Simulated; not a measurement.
# C₂H₆Ga radical: one molecule under many settings

Aim: run C₂H₆Ga radical under a spread of inputs, and see what each costs and gives.

The runs use an electronic-structure code, Gaussian basis; the settings change from run to run.

**1. The molecule**

An earlier PBE0-D4 in a triple-zeta def2 set relaxation fixed the geometry.

9 atoms, charge 0, spin multiplicity 2.

Atoms are counted from 1 here; the program's logs count them from 0.

Bond lengths: C1–Ga2 1.998 Å, C1–H4 1.095 Å, C1–H5 1.089 Å, C1–H6 1.095 Å, Ga2–C3 1.998 Å, C3–H7 1.094 Å, C3–H8 1.089 Å, C3–H9 1.095 Å. Angles: Ga2–C1–H4 108.8°, Ga2–C1–H5 113.2°, Ga2–C1–H6 108.7°, H4–C1–H5 109.1°, H4–C1–H6 107.9°, H5–C1–H6 109.0°, C1–Ga2–C3 118.0°, Ga2–C3–H7 109.0°, Ga2–C3–H8 113.2°, Ga2–C3–H9 108.6°, H7–C3–H8 109.2°, H7–C3–H9 107.9°, H8–C3–H9 108.9°.

**2. B3LYP/def2-mTZVP**

Set apart from the defaults: atoms shaken by 0.08 Å, finite nuclei, D3(BJ) dispersion.

The input, in.yaml:

```yaml
crystal:
  periodic: [false, false, false]
  atoms:
    - {symbol: C, position_ang: [-0.820744, 1.175271, -1.079695]}
    - {symbol: Ga, position_ang: [0.990977, 0.180472, -0.427889]}
    - {symbol: C, position_ang: [0.809233, -1.162970, 0.879441]}
    - {symbol: H, position_ang: [-1.402080, 0.391975, -1.223031]}
    - {symbol: H, position_ang: [-0.851006, 1.907454, -1.713930]}
    - {symbol: H, position_ang: [-1.109634, 1.658753, -0.193825]}
    - {symbol: H, position_ang: [0.137942, -2.024091, 0.600182]}
    - {symbol: H, position_ang: [1.656443, -1.536734, 1.054195]}
    - {symbol: H, position_ang: [0.562306, -0.873042, 1.817236]}
basis:
  gaussian: {orbitals: def2-mTZVP, nuclear_model: gaussian}
magnetization: {spin_polarized: true, initial_magnetization: 1}
hamiltonian: {xc: {name: B3LYP}, dispersion: d3bj}
output: {forces: true}
```

On the command line:

```console
$ dft run in.yaml --threads 4 --pin off --events-out ev --progress --plain --max-ram 10444MiB
```

What it wrote, shortened:

```text
Functional definition: B3LYP
  name "B3LYP"
  cite "Stephens, Devlin, Chabalowski & Frisch, J. Phys. Chem. 98, 11623 (1994) doi:10.1021/j100096a001"
  cite "Becke, Phys. Rev. A 38, 3098 (1988) doi:10.1103/PhysRevA.38.3098"
  cite "Lee, Yang & Parr, Phys. Rev. B 37, 785 (1988) doi:10.1103/PhysRevB.37.785"
  cite "Vosko, Wilk & Nusair, Can. J. Phys. 58, 1200 (1980) doi:10.1139/p80-159"
[...]
897 factors; integrals over basis functions are off by at most 1.1e-3 eV
[...]
mean field -54549.16842814 eV, -2004.6449649797 hartree, gradient 6.6e-5 eV, S^2 0.752639; 0 other end points of the search recorded, 0 dependent functions left out
[...]
reference -54549.16869007 eV, -2004.6449746055 hartree; 25, 24 occupied and 67, 68 virtual orbitals, 897 factors
Total energy: -54549.42395075 eV, -2004.6543552625 hartree
Atom 0 at    -0.820744     1.175271    -1.079695 Å, force     4.045866    -1.255799     4.276908 eV/Å
Atom 1 at     0.990977     0.180472    -0.427889 Å, force    -0.705042     2.300874    -1.979243 eV/Å
Atom 2 at     0.809233    -1.162970     0.879441 Å, force    -5.911359    -0.582184    -2.403351 eV/Å
Atom 3 at    -1.402080     0.391975    -1.223031 Å, force    -3.007199    -3.432317    -1.101614 eV/Å
Atom 4 at    -0.851006     1.907454    -1.713930 Å, force     0.228950     3.587366    -4.476867 eV/Å
Atom 5 at    -1.109634     1.658753    -0.193825 Å, force    -0.523476     0.379101     1.832583 eV/Å
Atom 6 at     0.137942    -2.024091     0.600182 Å, force     0.376047     0.858011     0.101675 eV/Å
Atom 7 at     1.656443    -1.536734     1.054195 Å, force     7.091400    -3.315617     0.820018 eV/Å
Atom 8 at     0.562306    -0.873042     1.817236 Å, force    -1.595187     1.460565     2.929891 eV/Å
Dipole moment:    -0.017165    -0.119151     0.150595 e Å
```

Run time: 1.7 s. Hardware: 4 threads of Arm Neoverse V1, shared host.

Largest force 7.871 eV/Å, dipole 0.93 D, ⟨S²⟩ 0.753.

**3. CAM-B3LYP/def2-TZVP**

This run has restricted open-shell orbitals, D4 dispersion.

The input, in.yaml:

```yaml
crystal:
  periodic: [false, false, false]
  atoms:
    - {symbol: C, position_ang: [-0.788115, 1.168834, -0.960843]}
    - {symbol: Ga, position_ang: [0.921573, 0.259054, -0.470737]}
    - {symbol: C, position_ang: [0.859088, -1.167050, 0.926882]}
    - {symbol: H, position_ang: [-1.511231, 0.412868, -1.282879]}
    - {symbol: H, position_ang: [-0.669704, 1.908717, -1.751084]}
    - {symbol: H, position_ang: [-1.190969, 1.661004, -0.069822]}
    - {symbol: H, position_ang: [0.112838, -1.914398, 0.639701]}
    - {symbol: H, position_ang: [1.818153, -1.659508, 1.080685]}
    - {symbol: H, position_ang: [0.536868, -0.715820, 1.870896]}
basis:
  gaussian: {orbitals: def2-TZVP}
magnetization: {spin_polarized: false, initial_magnetization: 1}
hamiltonian: {xc: {name: CAM-B3LYP}, dispersion: d4}
output: {forces: true}
```

Same command.

What it wrote, shortened:

```text
Functional definition: CAM-B3LYP
  name "CAM-B3LYP"
  cite "Yanai, Tew & Handy, Chem. Phys. Lett. 393, 51 (2004) doi:10.1016/j.cplett.2004.06.011"
  cite "Iikura, Tsuneda, Yanai & Hirao, J. Chem. Phys. 115, 3540 (2001) doi:10.1063/1.1383587"
  cite "Becke, Phys. Rev. A 38, 3098 (1988) doi:10.1103/PhysRevA.38.3098"
  cite "Lee, Yang & Parr, Phys. Rev. B 37, 785 (1988) doi:10.1103/PhysRevB.37.785"
  cite "Vosko, Wilk & Nusair, Can. J. Phys. 58, 1200 (1980) doi:10.1139/p80-159"
[...]
  # Exact exchange under (alpha + beta erf(omega r))/r, Becke's under what is left of 1/r.
[...]
1027 factors; their error is unknown
288 factors; integrals over basis functions are off by at most 1.3e-5 eV
[...]
mean field -54551.59646779 eV, -2004.7341937910 hartree, gradient 1.9e-5 eV, S^2 0.750000; 0 other end points of the search recorded, 0 dependent functions left out
[...]
Total energy: -54551.71045269 eV, -2004.7383826591 hartree
Atom 0 at    -0.788115     1.168834    -0.960843 Å, force    -0.013905    -0.000267     0.008285 eV/Å
Atom 1 at     0.921573     0.259054    -0.470737 Å, force    -0.036923    -0.013206     0.015793 eV/Å
Atom 2 at     0.859088    -1.167050     0.926882 Å, force    -0.011449    -0.002308     0.011219 eV/Å
Atom 3 at    -1.511231     0.412868    -1.282879 Å, force     0.044002     0.055376     0.017257 eV/Å
Atom 4 at    -0.669704     1.908717    -1.751084 Å, force    -0.014358    -0.046471     0.051233 eV/Å
Atom 5 at    -1.190969     1.661004    -0.069822 Å, force     0.021572    -0.028766    -0.063017 eV/Å
Atom 6 at     0.112838    -1.914398     0.639701 Å, force     0.053349     0.044058     0.023273 eV/Å
Atom 7 at     1.818153    -1.659508     1.080685 Å, force    -0.064895     0.027557    -0.005432 eV/Å
Atom 8 at     0.536868    -0.715820     1.870896 Å, force     0.022607    -0.035972    -0.058611 eV/Å
Dipole moment:    -0.074025    -0.021319     0.038206 e Å
```

It took 2.9 s on 4 threads of Arm Neoverse V1, shared host; peak memory 0.45 GiB.

Largest force 0.073 eV/Å, dipole 0.41 D.

**4. B3LYP/def2-TZVPD**

Options: restricted open-shell orbitals.

Edit in.yaml of step 3 so:

```diff
@@ -13,5 +13,5 @@
 basis:
-  gaussian: {orbitals: def2-TZVP}
+  gaussian: {orbitals: def2-TZVPD}
 magnetization: {spin_polarized: false, initial_magnetization: 1}
-hamiltonian: {xc: {name: CAM-B3LYP}, dispersion: d4}
+hamiltonian: {xc: {name: B3LYP}}
 output: {forces: true}
```

Launched as before.

What it wrote, shortened:

```text
Functional definition: B3LYP
  name "B3LYP"
  cite "Stephens, Devlin, Chabalowski & Frisch, J. Phys. Chem. 98, 11623 (1994) doi:10.1021/j100096a001"
  cite "Becke, Phys. Rev. A 38, 3098 (1988) doi:10.1103/PhysRevA.38.3098"
  cite "Lee, Yang & Parr, Phys. Rev. B 37, 785 (1988) doi:10.1103/PhysRevB.37.785"
  cite "Vosko, Wilk & Nusair, Can. J. Phys. 58, 1200 (1980) doi:10.1139/p80-159"
[...]
1073 factors; their error is unknown
[...]
mean field -54551.41697821 eV, -2004.7275976709 hartree, gradient 3.0e-5 eV, S^2 0.750000; 2 other end points of the search recorded, 0 dependent functions left out
[...]
reference -54551.41725998 eV, -2004.7276080256 hartree; 25, 24 occupied and 157, 158 virtual orbitals, 1073 factors
Total energy: -54551.41725998 eV, -2004.7276080256 hartree
Atom 0 at    -0.788115     1.168834    -0.960843 Å, force    -0.221043     0.133770    -0.074281 eV/Å
Atom 1 at     0.921573     0.259054    -0.470737 Å, force     0.192658     0.053551    -0.101866 eV/Å
Atom 2 at     0.859088    -1.167050     0.926882 Å, force     0.008924    -0.190721     0.189398 eV/Å
Atom 3 at    -1.511231     0.412868    -1.282879 Å, force     0.015131     0.010320    -0.004733 eV/Å
Atom 4 at    -0.669704     1.908717    -1.751084 Å, force    -0.010940    -0.015798     0.019099 eV/Å
Atom 5 at    -1.190969     1.661004    -0.069822 Å, force     0.011419    -0.000308    -0.014099 eV/Å
Atom 6 at     0.112838    -1.914398     0.639701 Å, force     0.017792     0.006269    -0.002906 eV/Å
Atom 7 at     1.818153    -1.659508     1.080685 Å, force    -0.026242     0.006591     0.001914 eV/Å
Atom 8 at     0.536868    -0.715820     1.870896 Å, force     0.012302    -0.003674    -0.012526 eV/Å
Dipole moment:    -0.085762    -0.024951     0.043933 e Å
```

Run time: 6.5 s. Hardware: 4 threads of Arm Neoverse V1, shared host; peak memory 0.61 GiB.

Largest force 0.269 eV/Å, dipole 0.48 D.

**5. r2SCANh/6-31G***

Set apart from the defaults: charge +1, multiplicity 1, D3(BJ) with three-body dispersion, the search for lower states set to off.

Edit in.yaml of step 4 so:

```diff
@@ -13,5 +13,6 @@
 basis:
-  gaussian: {orbitals: def2-TZVPD}
-magnetization: {spin_polarized: false, initial_magnetization: 1}
-hamiltonian: {xc: {name: B3LYP}}
+  gaussian: {orbitals: "6-31G*"}
+total_charge: 1
+hamiltonian: {xc: {name: r2SCANh}, dispersion: d3bjatm}
+scf: {lower_state_search: off}
 output: {forces: true}
```

The command is unchanged.

What it wrote, shortened:

```text
Functional definition: r2SCANh
  name "r2SCANh"
  cite "Bursch, Neugebauer, Ehlert & Grimme, J. Chem. Phys. 156, 134105 (2022) doi:10.1063/5.0086040"
  cite "Furness, Kaplan, Ning, Perdew & Sun, J. Phys. Chem. Lett. 11, 8208 (2020) doi:10.1021/acs.jpclett.0c02405"
  cite "Furness, Kaplan, Ning, Perdew & Sun, J. Phys. Chem. Lett. 11, 9248 (2020) doi:10.1021/acs.jpclett.0c03077"
  parent r2scan
[...]
787 factors; integrals over basis functions are off by at most 5.7e-4 eV
[...]
mean field -54532.11808414 eV, -2004.0183763950 hartree, gradient 6.6e-6 eV, S^2 0.000000; 0 other end points of the search recorded, 0 dependent functions left out
[...]
reference -54532.11809410 eV, -2004.0183767610 hartree; 24, 24 occupied and 53, 53 virtual orbitals, 787 factors
Total energy: -54532.15847904 eV, -2004.0198608800 hartree
Atom 0 at    -0.788115     1.168834    -0.960843 Å, force     0.640173     0.728755    -0.815245 eV/Å
Atom 1 at     0.921573     0.259054    -0.470737 Å, force    -2.497961    -0.744341     1.257828 eV/Å
Atom 2 at     0.859088    -1.167050     0.926882 Å, force     1.261900    -0.126513    -0.096343 eV/Å
Atom 3 at    -1.511231     0.412868    -1.282879 Å, force     0.345372    -0.375450    -0.064850 eV/Å
Atom 4 at    -0.669704     1.908717    -1.751084 Å, force    -0.180736     0.090489    -0.046557 eV/Å
Atom 5 at    -1.190969     1.661004    -0.069822 Å, force     0.405737    -0.019553     0.253100 eV/Å
Atom 6 at     0.112838    -1.914398     0.639701 Å, force    -0.042152     0.161044    -0.507263 eV/Å
Atom 7 at     1.818153    -1.659508     1.080685 Å, force    -0.012903    -0.146832     0.144788 eV/Å
Atom 8 at     0.536868    -0.715820     1.870896 Å, force     0.080570     0.432400    -0.125457 eV/Å
Dipole moment:     0.146880     0.044944    -0.072466 e Å
Checks for a lower state left out: stability, starts, cluster_reference, orbital_swaps, neighbouring_geometries, increment
```

Run time: 1.3 s. Hardware: 4 threads of Arm Neoverse V1, shared host.

Largest force 2.894 eV/Å.

**6. RPBE/def2-mTZVP**

Set apart from the defaults: density fitting with def2-universal-jkfit, finite nuclei, D4 dispersion.

Edit in.yaml of step 5 so:

```diff
@@ -13,6 +13,4 @@
 basis:
-  gaussian: {orbitals: "6-31G*"}
-total_charge: 1
-hamiltonian: {xc: {name: r2SCANh}, dispersion: d3bjatm}
-scf: {lower_state_search: off}
-output: {forces: true}
+  gaussian: {orbitals: def2-mTZVP, fitting: {mean_field: def2-universal-jkfit}, nuclear_model: gaussian}
+magnetization: {spin_polarized: true, initial_magnetization: 1}
+hamiltonian: {xc: {name: RPBE}, dispersion: d4}
```

Same command.

What it wrote:

```text
Functional definition: RPBE
  name "RPBE"
  cite "Hammer, Hansen & Nørskov, Phys. Rev. B 59, 7413 (1999) doi:10.1103/PhysRevB.59.7413"
  cite "Perdew, Burke & Ernzerhof, Phys. Rev. Lett. 77, 3865 (1996) doi:10.1103/PhysRevLett.77.3865"
  parameter kappa = 0.804
  parameter beta = 0.06672455060314922
  exchange = rpbe_x(kappa = kappa, mu = beta*pi^2/3)
  correlation = pbe_c(beta = beta)
524 factors; integrals over basis functions are off by at most 3.5e-1 eV
mean field evaluation 1: about -54528.2736 eV, gradient 6.6e1 eV
mean field evaluation 2: about -54483.6713 eV, gradient 9.8e1 eV
mean field evaluation 4: about -54547.1880 eV, gradient 5.8e0 eV
mean field evaluation 8: about -54547.3104 eV, gradient 7.8e-2 eV
mean field evaluation 16: about -54547.3105 eV, gradient 5.3e-5 eV
mean field -54547.31045743 eV, -2004.5766858155 hartree, gradient 5.3e-5 eV, S^2 0.751424; 0 other end points of the search recorded, 0 dependent functions left out
reference -54547.31050134 eV, -2004.5766874291 hartree; 25, 24 occupied and 67, 68 virtual orbitals, 524 factors
Total energy: -54547.80725365 eV, -2004.5949427400 hartree
```

It took 0.85 s on 4 threads of Arm Neoverse V1, shared host.

⟨S²⟩ 0.751.

(Part 1 of 2 ends here.)
